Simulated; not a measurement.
# LuBe: what a guessed cell relaxes into, part 2 of 2

Where does this trial cell of LuBe go when cell and atoms are let free?

DFT PBE, scalar-relativistic, plane waves, PAW. The steps go on from the part before.

### 4 Final relaxation

The end of the coarse run is made exact in the group found at a tolerance of 0.06 Å and reduced to its primitive cell.

The input, input.yaml:

```yaml
crystal:
  lattice:
    - [3.3162176694, 0.0, 0.0]
    - [0.0, 3.3162176694, 0.0]
    - [0.0, 0.0, 3.3162176694]
  atoms:
    - { symbol: Lu, position: [0.0, 0.0, 0.0] }
    - { symbol: Be, position: [0.5, 0.5, 0.5] }
basis:
  ecutwfc: 420
kpoints:
  mp_grid: { grid: [16, 16, 16] }
hamiltonian:
  xc: pbe
scf:
  occupations: { method: gaussian, width: 0.1 }
output:
  forces: true
  stress: true
  eigenvalues: true
relax:
  adjacent_minimum: "off"
  f_tol: 0.01
  max_steps: 80
  cell: { stress_tol: 0.05 }
```

The run is started by

```
> dft run input.yaml --threads 1 --pin off --max-ram 2048MiB --backend cpu --events-out ev --progress --plain --runs-dir out
```

The log of the run:

```text
Warning: RAYON_NUM_THREADS=1 ignored (pool sized by the plan → 1); use --threads N
Engine: dft, x86_64-unknown-linux-gnu
Pseudopotentials: kind: paw
Pseudopotential: Lu, paw, valence charge 25, recommended cutoff 420 eV (normal), Lu.paw
Pseudopotential: Be, paw, valence charge 2, recommended cutoff 420 eV (normal), Be.paw
Functional definition: PBE
  parameter kappa = 0.804
  parameter beta = 0.06672455060314922
  exchange = pbe_x(kappa = kappa, mu = beta*pi^2/3)
  correlation = pbe_c(beta = beta)
Crystal: 2 atoms, lattice volume = 36.469 Å³
Basis set: ecut = 420 eV, 739 PW (Γ), exchange–correlation on 48×48×48 points (8 copies of the dense FFT grid, shifted against one another)
Bands: 18, of which v1, the nominal top of the filled ones, is band 14 counted from 1 (13 counted from 0)
Symmetry: 48 space group operations
Space group: Pm-3m (ITA 221), of the structure as read, at distance tolerance 3.3e-5 Å
k-points: 165 of 4096
Non-local potential: Lu, projectors of the file, l = 0: 3, l = 1: 2, l = 2: 2, l = 3: 3
Non-local potential: Be, projectors of the file, l = 0: 2, l = 1: 2, l = 2: 1
PAW form: soft (Blöchl's): semilocal exchange-correlation on the pseudo side does not see the compensation charge
PAW one-centre angular grid: Lu, 590 points (default); XC on 64 Gauss nodes
PAW one-centre angular grid: Be, 110 points (default); XC on 64 Gauss nodes
Initial density: superposition of atomic densities (neutral atoms: chi_scale 0, normalization atom), corrected by the library's trained network
Initial wavefunctions: pseudopotential atomic-orbital guess
Functional: x = pbe(κ = 0.804, μ = 0.2195149727645171), c = pbe(β = 0.06672455060314922)
SCF iter   1: F=—  HF=-14825.082809 eV  |F-HF|=—  |Δ(HF+E_count)|=         —  Δρ=1.97e-3  dr2=1.48e-3  ethr=1.77e-3  ⟨swp⟩=5.6  Hψ=16343  notcnv=0
preconditioner: auto → none  [metal: Δε(μ)=0.009 eV  Ē_g=12.890 eV  σ=0.100 eV  W_gap=0.05  n_scr=6 (ndim 8)  ℏωp=30.7 eV  f_vac=0.000  D(μ)=1.71/eV (n_scr^D=18)  sad-step TF]
SCF iter   2: F=—  HF=-14825.080593 eV  |F-HF|=—  |Δ(HF+E_count)|=   2.22e-3  Δρ=1.72e-3  dr2=1.22e-3  ethr=5.49e-6  ⟨swp⟩=3.5  Hψ=9548  notcnv=0  defer=5
SCF iter   3: F=—  HF=-14825.078880 eV  |F-HF|=—  |Δ(HF+E_count)|=   1.71e-3  Δρ=6.10e-4  dr2=9.55e-5  ethr=4.52e-6  ⟨swp⟩=3.1  Hψ=6204  notcnv=0  defer=6
SCF iter   4: F=—  HF=-14825.078802 eV  |F-HF|=—  |Δ(HF+E_count)|=   7.80e-5  Δρ=2.56e-4  dr2=1.55e-5  ethr=3.54e-7  ⟨swp⟩=2.4  Hψ=5461  notcnv=0  defer=6
SCF iter   5: F=—  HF=-14825.078774 eV  |F-HF|=—  |Δ(HF+E_count)|=   2.81e-5  Δρ=3.37e-5  dr2=2.25e-7  ethr=5.74e-8  ⟨swp⟩=3.1  Hψ=6510  notcnv=0  defer=6
SCF iter   6: F=-14825.078718 eV  HF=-14825.078718 eV  |F-HF|=4.51e-8  |Δ(HF+E_count)|=   5.58e-5  Δρ=7.96e-6  dr2=8.44e-9  ethr=3.70e-10  ⟨swp⟩=9.8  Hψ=20103  notcnv=0
SCF 1 converged in 6 iterations: F = -14825.078718 eV  dr2 = 8.44e-9
relax step   1: F+E_penalty+E_count = -14825.07871793 eV  Δ(F+E_penalty+E_count) = +0.000e0 eV  max|allowed force component| = 3.287e-31 eV/Å  Δτ_max = 0.0000 Å  P = +0.265 GPa  Ω = 36.469 Å³  (6 SCF iters, dr2 threshold 1.00e-7 eV, accepted)
Crystal: 2 atoms, lattice volume = 36.829 Å³
Initial density: handed on by an earlier stage of this run
Initial wavefunctions: those handed on with the density
iter 1 solved again at ethr=4.40e-7 eV; its pass at ethr=3.10e-3 eV (dr2=1.19e-4 eV) is discarded
SCF iter   1: F=—  HF=-14825.078525 eV  |F-HF|=—  |Δ(HF+E_count)|=         —  Δρ=5.23e-4  dr2=1.17e-4  ethr=4.40e-7  ⟨swp⟩=3.1  Hψ=20697  notcnv=0
preconditioner: auto → none  [metal: Δε(μ)=0.013 eV  Ē_g=12.885 eV  σ=0.100 eV  W_gap=0.08  n_scr=6 (ndim 8)  ℏωp=30.6 eV  f_vac=0.000  D(μ)=1.69/eV (n_scr^D=18)]
SCF iter   2: F=—  HF=-14825.078445 eV  |F-HF|=—  |Δ(HF+E_count)|=   8.05e-5  Δρ=2.07e-4  dr2=1.82e-5  ethr=4.32e-7  ⟨swp⟩=3.5  Hψ=6365  notcnv=0
SCF iter   3: F=—  HF=-14825.078429 eV  |F-HF|=—  |Δ(HF+E_count)|=   1.60e-5  Δρ=1.04e-4  dr2=2.10e-6  ethr=6.73e-8  ⟨swp⟩=3.0  Hψ=6597  notcnv=0
SCF iter   4: F=—  HF=-14825.078428 eV  |F-HF|=—  |Δ(HF+E_count)|=   7.04e-7  Δρ=3.34e-5  dr2=2.30e-7  ethr=7.76e-9  ⟨swp⟩=3.1  Hψ=6293  notcnv=0
SCF iter   5: F=-14825.078428 eV  HF=-14825.078428 eV  |F-HF|=1.87e-8  |Δ(HF+E_count)|=   5.34e-8  Δρ=4.29e-6  dr2=3.15e-9  ethr=6.50e-10  ⟨swp⟩=8.2  Hψ=18020  notcnv=0
SCF 2 converged in 5 iterations: F = -14825.078428 eV  dr2 = 3.15e-9
relax step   2: F+E_penalty+E_count = -14825.07842787 eV  Δ(F+E_penalty+E_count) = +2.901e-4 eV  max|allowed force component| = 2.876e-31 eV/Å  Δτ_max = 0.0000 Å  P = -0.427 GPa  Ω = 36.829 Å³  energy of the carried Pulay correction = -1.027e-4 eV  (5 SCF iters, dr2 threshold 1.76e-7 eV, rejected (line search))
Crystal: 2 atoms, lattice volume = 36.606 Å³
iter 1 solved again at ethr=1.67e-7 eV; its pass at ethr=3.10e-3 eV (dr2=4.51e-5 eV) is discarded
SCF iter   1: F=—  HF=-14825.078862 eV  |F-HF|=—  |Δ(HF+E_count)|=         —  Δρ=3.21e-4  dr2=4.38e-5  ethr=1.67e-7  ⟨swp⟩=3.0  Hψ=20393  notcnv=0
preconditioner: auto → none  [metal: Δε(μ)=0.012 eV  Ē_g=12.871 eV  σ=0.100 eV  W_gap=0.07  n_scr=6 (ndim 8)  ℏωp=30.7 eV  f_vac=0.000  D(μ)=1.71/eV (n_scr^D=18)]
SCF iter   2: F=—  HF=-14825.078796 eV  |F-HF|=—  |Δ(HF+E_count)|=   6.58e-5  Δρ=1.20e-4  dr2=6.19e-6  ethr=1.62e-7  ⟨swp⟩=3.2  Hψ=6115  notcnv=0
SCF iter   3: F=—  HF=-14825.078791 eV  |F-HF|=—  |Δ(HF+E_count)|=   4.86e-6  Δρ=6.51e-5  dr2=7.86e-7  ethr=2.29e-8  ⟨swp⟩=3.0  Hψ=6493  notcnv=0
SCF iter   4: F=—  HF=-14825.078791 eV  |F-HF|=—  |Δ(HF+E_count)|=   4.74e-7  Δρ=2.16e-5  dr2=9.08e-8  ethr=2.91e-9  ⟨swp⟩=2.9  Hψ=5995  notcnv=0
SCF iter   5: F=—  HF=-14825.078791 eV  |F-HF|=—  |Δ(HF+E_count)|=   7.95e-9  Δρ=2.43e-6  dr2=9.00e-10  ethr=3.36e-10  ⟨swp⟩=2.4  Hψ=5266  notcnv=0
SCF iter   6: F=—  HF=-14825.078791 eV  |F-HF|=—  |Δ(HF+E_count)|=  5.51e-10  Δρ=4.06e-7  dr2=2.25e-11  ethr=3.33e-12  ⟨swp⟩=3.2  Hψ=7280  notcnv=0
SCF iter   7: F=-14825.078791 eV  HF=-14825.078791 eV  |F-HF|=0.00e0  |Δ(HF+E_count)|=  5.46e-12  Δρ=3.31e-8  dr2=7.60e-14  ethr=1.00e-12  ⟨swp⟩=8.4  Hψ=19345  notcnv=0
SCF 3 converged in 7 iterations: F = -14825.078791 eV  dr2 = 7.60e-14
relax step   3: F+E_penalty+E_count = -14825.07879089 eV  Δ(F+E_penalty+E_count) = -7.295e-5 eV  max|allowed force component| = 1.150e-31 eV/Å  Δτ_max = 0.0000 Å  P = -0.002 GPa  Ω = 36.606 Å³  energy of the carried Pulay correction = -3.921e-5 eV  (7 SCF iters, accepted)
Initial wavefunctions: pseudopotential atomic-orbital guess (no wavefunctions were taken with the density)
iter 1 solved again at ethr=3.16e-8 eV; its pass at ethr=3.10e-3 eV (dr2=8.54e-6 eV) is discarded
SCF iter   1: F=—  HF=-14825.078879 eV  |F-HF|=—  |Δ(HF+E_count)|=         —  Δρ=5.03e-5  dr2=1.97e-8  ethr=3.16e-8  ⟨swp⟩=6.0  Hψ=31007  notcnv=0
preconditioner: auto → none  [metal: Δε(μ)=0.010 eV  Ē_g=12.879 eV  σ=0.100 eV  W_gap=0.06  n_scr=6 (ndim 8)  ℏωp=30.7 eV  f_vac=0.000  D(μ)=1.71/eV (n_scr^D=18)]
SCF iter   2: F=—  HF=-14825.078827 eV  |F-HF|=—  |Δ(HF+E_count)|=   5.15e-5  Δρ=2.54e-5  dr2=7.91e-9  ethr=7.29e-11  ⟨swp⟩=3.4  Hψ=7484  notcnv=0
SCF iter   3: F=—  HF=-14825.078828 eV  |F-HF|=—  |Δ(HF+E_count)|=   5.17e-7  Δρ=1.24e-5  dr2=2.68e-9  ethr=2.93e-11  ⟨swp⟩=3.4  Hψ=6641  notcnv=0
SCF iter   4: F=—  HF=-14825.078828 eV  |F-HF|=—  |Δ(HF+E_count)|=   1.55e-7  Δρ=1.15e-6  dr2=5.18e-11  ethr=9.92e-12  ⟨swp⟩=3.2  Hψ=6800  notcnv=0
SCF iter   5: F=—  HF=-14825.078828 eV  |F-HF|=—  |Δ(HF+E_count)|=   1.31e-9  Δρ=2.06e-7  dr2=2.07e-11  ethr=1.00e-12  ⟨swp⟩=9.3  Hψ=21261  notcnv=0
SCF iter   6: F=-14825.078828 eV  HF=-14825.078828 eV  |F-HF|=1.82e-12  |Δ(HF+E_count)|=  1.82e-12  Δρ=6.02e-8  dr2=1.54e-12  ethr=1.00e-12  ⟨swp⟩=7.0  Hψ=15797  notcnv=0
SCF 4 converged in 6 iterations: F = -14825.078828 eV  dr2 = 1.54e-12
relax step   4: F+E_penalty+E_count = -14825.07882774 eV  Δ(F+E_penalty+E_count) = -3.685e-5 eV  max|allowed force component| = 1.068e-31 eV/Å  Δτ_max = 0.0000 Å  P = -0.001 GPa  Ω = 36.606 Å³  stress off target by 1.12e-3 GPa  SCF on the basis re-selected at this cell (its energy is not comparable with the rows above)  (6 SCF iters)
basis re-selected at this cell: Δ(F+E_penalty+E_count) = -3.685e-5 eV, ΔP = +0.001 GPa vs the last step (what re-selecting the basis moved, of the pressure what is left beyond the Pulay correction that the steps carried, after the strain that the cell walked since its last selection, with what the two solves' SCF thresholds leave and, on support functions, any second-order correction that the steps lacked; it is no measure of the basis error at this ecutwfc). This SCF's stress stands 1.12e-3 GPa from its target on what of the cell is left free (relax.cell.stress_tol is 5.00e-2 GPa) and its largest allowed force component is 1.07e-31 eV/Å (relax.f_tol is 1.00e-2 eV/Å): within both
SCF converged after 6 iterations
Free energy (F): -14825.078828 eV
Harris-Foulkes:  -14825.078828 eV  (|F-HF|=1.82e-12)
Internal energy: -14825.070278 eV  (E = F + TS)
E sigma→0 (E₀):  -14825.074553 eV
Entropy (-TS):   -0.008550 eV (-4.275 meV/atom)
Fermi energy:    12.331129 eV
--- Per-component energies (eV) ---
  E_band       = -13.902380
  E_kinetic    = 437.672574
  E_local      = -7152.085118  (includes V_loc(G=0)·N_el)
  E_nonlocal   = 580.180820
  E_hartree    = 3023.805145
  E_xc         = -237.340312
  E_vxc        = -278.292767  (∫ρ·V_xc dr)
  E_paw        = -7433.586692  (= ΣΔE_a)
  E_vpaw       = 351.011859  (= ΣTr[D̂ρ^β])
  E_aug_tail   = 0.000034  (compensation charges beyond the density's cutoff)
  E_ewald      = -4043.716729
  E_smearing   = -0.008550  (= −TS)
  E_closure    = 0.000000  (closes the sum)
  Σ components = -14825.078828   (vs F -14825.078828, Δ=0.00e0)
--- Forces (eV/Å), atoms counted from 1 ---
  atom   1  Lu    -0.00000000     0.00000000     0.00000000
  atom   2  Be     0.00000000     0.00000000     0.00000000
  max |Σ_I F_I| component: 8.22e-32 eV/Å
--- Stress (GPa, compression-positive) ---
       -0.001120       0.000000       0.000000
        0.000000      -0.001120       0.000000
       -0.000000       0.000000      -0.001120
  P = ⅓ Tr σ = -0.0011 GPa (-0.011 kbar)
--- Band table (eV; the first three rows and the last of 165) ---
  k-point 0: bands = ["-43.4912", "-14.0202", "-14.0202", "-14.0202", "5.2050", "7.7237", "7.7237", "7.7237", "7.7328", "7.7328", "7.7328", "7.7683", "12.3579", "12.3579", "16.7707", "16.7707", "16.7707", "18.2158"]
  k-point 1: bands = ["-43.4905", "-14.0363", "-14.0188", "-14.0188", "5.2717", "7.7223", "7.7246", "7.7246", "7.7298", "7.7340", "7.7340", "7.7678", "12.3352", "12.3888", "16.5202", "16.5202", "16.7169", "18.2302"]
  k-point 2: bands = ["-43.4887", "-14.0817", "-14.0147", "-14.0147", "5.4681", "7.7184", "7.7215", "7.7265", "7.7265", "7.7383", "7.7383", "7.7663", "12.2325", "12.4787", "16.0301", "16.0301", "16.6419", "18.2717"]
  k-point 164: bands = ["-43.4406", "-14.3164", "-14.3164", "-14.3164", "7.6693", "7.7198", "7.7198", "7.7198", "7.7719", "7.7719", "7.7719", "10.2253", "10.2253", "10.2253", "14.2308", "18.3126", "18.3126", "18.3126"]
--- Relaxed structure (3 steps of the walk, 2 accepted, 1 SCFs on fresh bases) ---
  F+E_penalty+E_count = -14825.07882774 eV   max|allowed force component| = 1.068e-31 eV/Å   (the final SCF, on the basis selected at the relaxed cell)
  cell:  # Å, volume = 36.6064 Å³
    - [3.320365163843458, 1.2839532962581572e-34, 0.0]
    - [0.0, 3.320365163843458, 0.0]
    - [0.0, 0.0, 3.320365163843458]
  atoms:
    - { symbol: Lu, position: [-1.9945016869489317e-48, 6.877592023961834e-50, 6.877592023961834e-50] }
    - { symbol: Be, position: [0.5, 0.5, 0.5] }
```

Wall time 15 s (1 thread of Intel Xeon 6975P-C (Granite Rapids), shared host); peak memory 0.46 GiB.

Step by step:

```
step  E - E(step 1) (eV/cell)  largest force component (eV/Å)  pressure (GPa)  volume (Å³)
   1                   0.0000                          0.0000            0.26        36.47
   2                   0.0003                          0.0000           -0.43        36.83
   3                  -0.0001                          0.0000            0.00        36.61
   4                  -0.0001                          0.0000            0.00        36.61
```

Step 1 is the start. Step 4 repeats the geometry before it on a plane-wave basis chosen anew for that cell, so its energy need not be comparable with the rows above. Step 2 was tried and not accepted.

|  | before | after | change |
| --- | --- | --- | --- |
| a (Å) | 3.316 | 3.320 | +0.1 % |
| b (Å) | 3.316 | 3.320 | +0.1 % |
| c (Å) | 3.316 | 3.320 | +0.1 % |
| volume (Å³/atom) | 18.23 | 18.30 | +0.4 % |
| shortest distance (Å) | 2.872 | 2.876 | +0.1 % |
| space group (0.01 Å) | Pm-3m | Pm-3m | same |

Forces and stress were held to the start's 48 operations: a distortion of lower symmetry was not tested.

### 5 Changing settings: ecutrho_ratio 9

The input, input.yaml:

```yaml
crystal:
  lattice:
    - [3.3203651638, 0.0, 0.0]
    - [0.0, 3.3203651638, 0.0]
    - [0.0, 0.0, 3.3203651638]
  atoms:
    - { symbol: Lu, position: [0.0, 0.0, 0.0] }
    - { symbol: Be, position: [0.5, 0.5, 0.5] }
basis:
  ecutwfc: 420
  ecutrho_ratio: 9
kpoints:
  mp_grid: { grid: [16, 16, 16] }
hamiltonian:
  xc: pbe
scf:
  occupations: { method: gaussian, width: 0.1 }
output:
  forces: true
  eigenvalues: true
  stress: true
```

The run is started by

```
> dft run input.yaml --threads 1 --pin off --max-ram 2048MiB --backend cpu --events-out ev --progress --plain --runs-dir out
```

The log of the run, shortened:

```text
Warning: RAYON_NUM_THREADS=1 ignored (pool sized by the plan → 1); use --threads N
[...]
[... 4 set-up lines as earlier in the session ...]
[...]
Crystal: 2 atoms, lattice volume = 36.606 Å³
Basis set: ecut = 420 eV, 739 PW (Γ), exchange–correlation on 72×72×72 points (8 copies of the dense FFT grid, shifted against one another)
Bands: 18, of which v1, the nominal top of the filled ones, is band 14 counted from 1 (13 counted from 0)
[... 2 set-up lines as earlier in the session ...]
k-points: 165 of 4096
[...]
SCF iter   1: F=—  HF=-14825.082888 eV  |F-HF|=—  |Δ(HF+E_count)|=         —  Δρ=1.97e-3  dr2=1.49e-3  ethr=1.77e-3  ⟨swp⟩=5.6  Hψ=16263  notcnv=0
[...]
SCF iter   6: F=-14825.078828 eV  HF=-14825.078828 eV  |F-HF|=4.12e-8  |Δ(HF+E_count)|=   5.37e-6  Δρ=8.76e-6  dr2=1.13e-8  ethr=3.70e-10  ⟨swp⟩=9.8  Hψ=20117  notcnv=0
[...]
SCF converged after 6 iterations
Free energy (F): -14825.078828 eV
[...]
E sigma→0 (E₀):  -14825.074553 eV
Entropy (-TS):   -0.008550 eV (-4.275 meV/atom)
Fermi energy:    12.331103 eV
[...]
--- Forces (eV/Å), atoms counted from 1 ---
  atom   1  Lu     0.00000000     0.00000000    -0.00000000
  atom   2  Be     0.00000000     0.00000000     0.00000000
[...]
--- Stress (GPa, compression-positive) ---
       -0.001002      -0.000000      -0.000000
        0.000000      -0.001002       0.000000
       -0.000000       0.000000      -0.001002
  P = ⅓ Tr σ = -0.0010 GPa (-0.010 kbar)
--- Band table (eV; the first three rows and the last of 165) ---
  k-point 0: bands = ["-43.4913", "-14.0203", "-14.0203", "-14.0203", "5.2049", "7.7234", "7.7234", "7.7234", "7.7324", "7.7324", "7.7324", "7.7680", "12.3579", "12.3579", "16.7706", "16.7706", "16.7706", "18.2158"]
[...]
```

It took 3.4 s on 1 thread of Intel Xeon 6975P-C (Granite Rapids), shared host; peak memory 0.47 GiB.

```tsv
run	ending	energy change	pressure (GPa)	gap (eV)	force (eV/Å)	cycles	time
step 4	converged	0	0.0	0.00	0.00	-	15 s
variant	converged	0.0 meV/atom	0.0	0.00	0.00	6	3.4 s
```

Changing the numerical grids hardly moves the energy: 0.0 meV/atom.

### 6 Outcome

What follows sums up all 2 parts. Changes of volume or cell count from the first structure of part 1.

| quantity | value |
| --- | --- |
| symmetry at the end (tolerance 0.05 Å) | space group Pm-3m (No. 221) |
| conventional cell | a = 3.320 Å, b = 3.320 Å, c = 3.320 Å, α = 90.00°, β = 90.00°, γ = 90.00° |
| volume | 18.30 Å³/atom |
| energy over the elements | +0.06 eV/atom |
| gap on the mesh | none (metal) |

In words: The space group Pm-3m (No. 221) is kept, and the volume per atom grows by 18.2 % from the first guess. With a positive formation energy it can't be a ground state. No finished test with a distortion of lower symmetry is shown, so the end may be a saddle point. Spin-orbit coupling is left out for Lu.
